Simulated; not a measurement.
# Hg: energies, forces and stress near the listed structure, part 2 of 2

Aim: see how energy, forces, stress and gap of Hg answer to random distortions, further strains and shifts, swapped elements, distortions that keep the symmetry, other functionals. Nothing is relaxed unless a step says so.

DFT PBE, scalar-relativistic, plane waves, PAW. Earlier steps stand in the parts before.

### 7 A distortion that keeps the symmetry

The change: strain xx, yy, zz, yz, xz, xy = -1.2, -1.2, +4.8, +0.0, +0.0, +0.0 %.

Contents of input.yaml:

```yaml
crystal:
  lattice:
    - [-2.044444721, 2.044444721, 1.8884059324]
    - [2.044444721, -2.044444721, 1.8884059324]
    - [2.044444721, 2.044444721, -1.8884059324]
  atoms:
    - { symbol: Hg, position: [0.0, 0.0, 0.0] }
basis:
  ecutwfc: 420
kpoints:
  mp_grid: { grid: [16, 16, 16] }
hamiltonian:
  xc: pbe
scf:
  occupations: { method: gaussian, width: 0.1 }
output:
  forces: true
  stress: true
  eigenvalues: true
  populations: true
```

Run with:

```sh
dft run input.yaml --threads 1 --pin off --max-ram 1331MiB --backend cpu --events-out ev --progress --plain --runs-dir out
```

The log of the run (excerpt; [...] marks lines left out):

```text
Warning: RAYON_NUM_THREADS=1 ignored (pool sized by the plan → 1); use --threads N
[...]
Pseudopotentials: kind: paw
Pseudopotential: Hg, paw, valence charge 20, recommended cutoff 420 eV (normal), Hg.paw
Functional definition: PBE
[...]
Crystal: 1 atoms, lattice volume = 31.572 Å³
Basis set: ecut = 420 eV, 635 PW (Γ), exchange–correlation on 48×48×48 points (8 copies of the dense FFT grid, shifted against one another)
Bands: 14, of which v1, the nominal top of the filled ones, is band 10 counted from 1 (9 counted from 0)
Symmetry: 16 space group operations
Space group: I4/mmm (ITA 139), of the structure as read, at distance tolerance 3.2e-5 Å
k-points: 349 of 4096
[...]
SCF iter   1: F=—  HF=-13813.450040 eV  |F-HF|=—  |Δ(HF+E_count)|=         —  Δρ=1.02e-3  dr2=4.27e-4  ethr=1.77e-3  ⟨swp⟩=5.6  Hψ=25267  notcnv=0
[...]
SCF iter   6: F=-13813.450415 eV  HF=-13813.450415 eV  |F-HF|=5.37e-9  |Δ(HF+E_count)|=   2.52e-8  Δρ=3.66e-6  dr2=2.81e-9  ethr=3.24e-10  ⟨swp⟩=2.0  Hψ=16559  notcnv=0
[...]
SCF converged after 6 iterations
Free energy (F): -13813.450415 eV
[...]
E sigma→0 (E₀):  -13813.450054 eV
Entropy (-TS):   -0.000722 eV (-0.722 meV/atom)
Fermi energy:    9.890825 eV
[...]
--- Forces (eV/Å), atoms counted from 1 ---
  atom   1  Hg     0.00000000     0.00000000    -0.00000000
[...]
--- Stress (GPa, compression-positive) ---
       -0.526783       0.000000       0.000000
        0.000000      -0.526783      -0.000000
        0.000000       0.000000      -0.449251
  P = ⅓ Tr σ = -0.5009 GPa (-5.009 kbar)
--- Band table (eV; the first three rows and the last of 349) ---
  k-point 0: bands = ["-104.3445", "-52.7888", "-52.7883", "-52.7883", "2.8716", "3.4257", "3.5578", "3.5578", "3.9161", "4.0593", "21.9680", "21.9680", "23.1063", "23.7242"]
[...]
--- Löwdin populations: 1 site ---
  site symbol       q [e]
     0     Hg     19.8774
  spilling = 0.006129 (of n_electrons = 20.000000)
```

It took 4.2 s on 1 thread of an x86-64 CPU, shared host; peak memory 0.44 GiB.

Site by site:

```csv
atom,Löwdin electrons
Hg1,19.88
```

### 8 A change within the space group

Against the listed cell: strain xx, yy, zz, yz, xz, xy = -0.8, -0.8, -6.8, +0.0, +0.0, +0.0 %.

Contents of input.yaml:

```yaml
crystal:
  lattice:
    - [-2.053551379, 2.053551379, 1.6800649076]
    - [2.053551379, -2.053551379, 1.6800649076]
    - [2.053551379, 2.053551379, -1.6800649076]
  atoms:
    - { symbol: Hg, position: [0.0, 0.0, 0.0] }
basis:
  ecutwfc: 420
kpoints:
  mp_grid: { grid: [14, 14, 14] }
hamiltonian:
  xc: pbe
scf:
  occupations: { method: gaussian, width: 0.1 }
output:
  forces: true
  stress: true
  eigenvalues: true
```

Run with:

```sh
dft run input.yaml --threads 1 --pin off --max-ram 1331MiB --backend cpu --events-out ev --progress --plain --runs-dir out
```

The log of the run (excerpt; [...] marks lines left out):

```text
Warning: RAYON_NUM_THREADS=1 ignored (pool sized by the plan → 1); use --threads N
[...]
[... 3 set-up lines as earlier in the session ...]
[...]
Crystal: 1 atoms, lattice volume = 28.340 Å³
Basis set: ecut = 420 eV, 569 PW (Γ), exchange–correlation on 48×48×48 points (8 copies of the dense FFT grid, shifted against one another)
Bands: 14, of which v1, the nominal top of the filled ones, is band 10 counted from 1 (9 counted from 0)
[... 1 set-up line as earlier in the session ...]
Space group: I4/mmm (ITA 139), of the structure as read, at distance tolerance 3.0e-5 Å
k-points: 244 of 2744
[...]
SCF iter   1: F=—  HF=-13813.445531 eV  |F-HF|=—  |Δ(HF+E_count)|=         —  Δρ=1.15e-3  dr2=3.30e-4  ethr=1.77e-3  ⟨swp⟩=5.3  Hψ=17586  notcnv=0
[...]
SCF iter   6: F=-13813.445953 eV  HF=-13813.445953 eV  |F-HF|=5.48e-9  |Δ(HF+E_count)|=   1.07e-7  Δρ=4.63e-6  dr2=7.29e-9  ethr=4.85e-10  ⟨swp⟩=2.1  Hψ=11781  notcnv=0
[...]
SCF converged after 6 iterations
Free energy (F): -13813.445953 eV
[...]
E sigma→0 (E₀):  -13813.445477 eV
Entropy (-TS):   -0.000952 eV (-0.952 meV/atom)
Fermi energy:    11.432464 eV
[...]
--- Forces (eV/Å), atoms counted from 1 ---
  atom   1  Hg     0.00000000     0.00000000     0.00000000
[...]
--- Stress (GPa, compression-positive) ---
        0.209404       0.000000      -0.000000
        0.000000       0.209404       0.000000
        0.000000      -0.000000       0.918843
  P = ⅓ Tr σ = 0.4459 GPa (4.459 kbar)
--- Band table (eV; the first three rows and the last of 244) ---
  k-point 0: bands = ["-102.8540", "-51.2930", "-51.2930", "-51.2927", "3.8284", "4.7077", "5.1622", "5.1622", "5.1777", "5.6907", "23.0017", "23.0017", "26.9387", "26.9387"]
[...]
```

Run time: 2.2 s. Hardware: 1 thread of an x86-64 CPU, shared host; peak memory 0.42 GiB.

### 9 Substitution of an element, cell strained: Hg → Mg, first probe

What differs from the listed cell: Mg takes all sites of Hg, and lengths are scaled by 1.041 as a first guess of the size; strain xx, yy, zz, yz, xz, xy = -2.0, -2.0, -2.0, +0.0, +0.0, +0.0 %.

Contents of input.yaml:

```yaml
crystal:
  lattice:
    - [-2.1111262486, 2.1111262486, 1.8383356826]
    - [2.1111262486, -2.1111262486, 1.8383356826]
    - [2.1111262486, 2.1111262486, -1.8383356826]
  atoms:
    - { symbol: Mg, position: [0.0, 0.0, 0.0] }
basis:
  ecutwfc: 420
kpoints:
  mp_grid: { grid: [6, 6, 6] }
hamiltonian:
  xc: pbe
scf:
  occupations: { method: gaussian, width: 0.1 }
output:
  forces: true
  stress: true
  eigenvalues: true
```

Run with:

```sh
dft run input.yaml --threads 1 --pin off --max-ram 1331MiB --backend cpu --events-out ev --progress --plain --runs-dir out
```

The log of the run (excerpt; [...] marks lines left out):

```text
[...]
SCF converged after 6 iterations
Free energy (F): -1923.497140 eV
[...]
E sigma→0 (E₀):  -1923.494553 eV
Entropy (-TS):   -0.005173 eV (-5.173 meV/atom)
Fermi energy:    3.321835 eV
[...]
--- Forces (eV/Å), atoms counted from 1 ---
  atom   1  Mg     0.00000000     0.00000000    -0.00000000
[...]
--- Stress (GPa, compression-positive) ---
       -6.376148       0.000000       0.000000
        0.000000      -6.376148      -0.000000
        0.000000      -0.000000      -4.636518
  P = ⅓ Tr σ = -5.7963 GPa (-57.963 kbar)
--- Band table (eV; the first three rows and the last of 30) ---
  k-point 0: bands = ["-73.3951", "-40.1524", "-40.1524", "-40.1349", "-2.3977", "12.6190", "13.3672", "13.3672", "14.4071"]
[...]
```

Run time: 0.37 s. Hardware: 1 thread of an x86-64 CPU, shared host; peak memory 0.31 GiB.

### 10 Substitution of an element, cell strained: Hg → Mg

Edit input.yaml of step 9 so:

```diff
@@ -10,3 +10,3 @@
 kpoints:
-  mp_grid: { grid: [6, 6, 6] }
+  mp_grid: { grid: [16, 16, 16] }
 hamiltonian:
@@ -19 +19,2 @@
   eigenvalues: true
+  populations: true
```

Run with:

```sh
dft run input.yaml --threads 1 --pin off --max-ram 1331MiB --backend cpu --events-out ev --progress --plain --runs-dir out
```

The log of the run (excerpt; [...] marks lines left out):

```text
Warning: RAYON_NUM_THREADS=1 ignored (pool sized by the plan → 1); use --threads N
[...]
[... 1 set-up line as earlier in the session ...]
Pseudopotential: Mg, paw, valence charge 10, recommended cutoff 420 eV (normal), Mg.paw
[... 1 set-up line as earlier in the session ...]
[...]
Crystal: 1 atoms, lattice volume = 32.773 Å³
Basis set: ecut = 420 eV, 627 PW (Γ), exchange–correlation on 48×48×48 points (8 copies of the dense FFT grid, shifted against one another)
Bands: 9, of which v1, the nominal top of the filled ones, is band 5 counted from 1 (4 counted from 0)
[... 2 set-up lines as earlier in the session ...]
k-points: 349 of 4096
[...]
SCF iter   1: F=—  HF=-1923.532233 eV  |F-HF|=—  |Δ(HF+E_count)|=         —  Δρ=6.81e-4  dr2=1.55e-4  ethr=1.77e-3  ⟨swp⟩=5.6  Hψ=22101  notcnv=0
[...]
SCF iter   6: F=-1923.532267 eV  HF=-1923.532267 eV  |F-HF|=9.66e-10  |Δ(HF+E_count)|=   8.60e-9  Δρ=1.93e-6  dr2=4.79e-10  ethr=6.65e-11  ⟨swp⟩=2.1  Hψ=9637  notcnv=0
[...]
SCF converged after 6 iterations
Free energy (F): -1923.532267 eV
[...]
E sigma→0 (E₀):  -1923.530741 eV
Entropy (-TS):   -0.003052 eV (-3.052 meV/atom)
Fermi energy:    3.147552 eV
[...]
--- Forces (eV/Å), atoms counted from 1 ---
  atom   1  Mg     0.00000000     0.00000000     0.00000000
[...]
--- Stress (GPa, compression-positive) ---
       -5.712235      -0.000000       0.000000
       -0.000000      -5.712235       0.000000
        0.000000       0.000000      -6.000135
  P = ⅓ Tr σ = -5.8082 GPa (-58.082 kbar)
--- Band table (eV; the first three rows and the last of 349) ---
  k-point 0: bands = ["-73.3893", "-40.1439", "-40.1439", "-40.1352", "-2.3984", "12.6188", "13.3677", "13.3677", "14.4026"]
[...]
--- Löwdin populations: 1 site ---
  site symbol       q [e]
     0     Mg      9.5296
  spilling = 0.047044 (of n_electrons = 10.000000)
```

Wall time 3.1 s (1 thread of an x86-64 CPU, shared host); peak memory 0.41 GiB.

By site:

```csv
atom,Löwdin electrons
Mg1,9.53
```

The Löwdin counts miss 0.47 of the 10 electrons, which the atomic orbitals do not span, so they are no charges.

### 11 Results

What follows sums up all 2 parts.

```
step                                                case  energy (meV/atom)  pressure (GPa)  largest force (eV/Å)  gap on the mesh (eV)
   3         one element swapped, cell strained: Hg → Cd                n/a            -3.5                  0.00                  0.00
   4                 functional and cell changed: r2SCAN                n/a            -1.6                  0.00                  0.00
   5                 functional and cell changed: r2SCAN                n/a            -1.7                  0.00                  0.00
   6              random moves and strain, cell strained               +0.0            -0.5                  0.00                  0.00
   7                a distortion that keeps the symmetry             -11.1*            -0.5                  0.00                  0.00
   8                     a change within the space group              -6.5*             0.4                  0.00                  0.00
  10  substitution of an element, cell strained: Hg → Mg                n/a            -5.8                  0.00                  0.00
```

Energies are counted from step 6, with the smearing taken to zero; a star marks another k mesh, which can shift energies by itself, so starred rows don't rank against the others. Other atoms or functionals have another zero of energy (n/a). A gap of 0.00 means none on the mesh at this level.

**Reading.** With one atom in the cell, moving it shifts the whole crystal, so no force arises from that. The distorted cells of the listed formula and level show no gap on the mesh. The runs treat Hg without spin-orbit coupling.
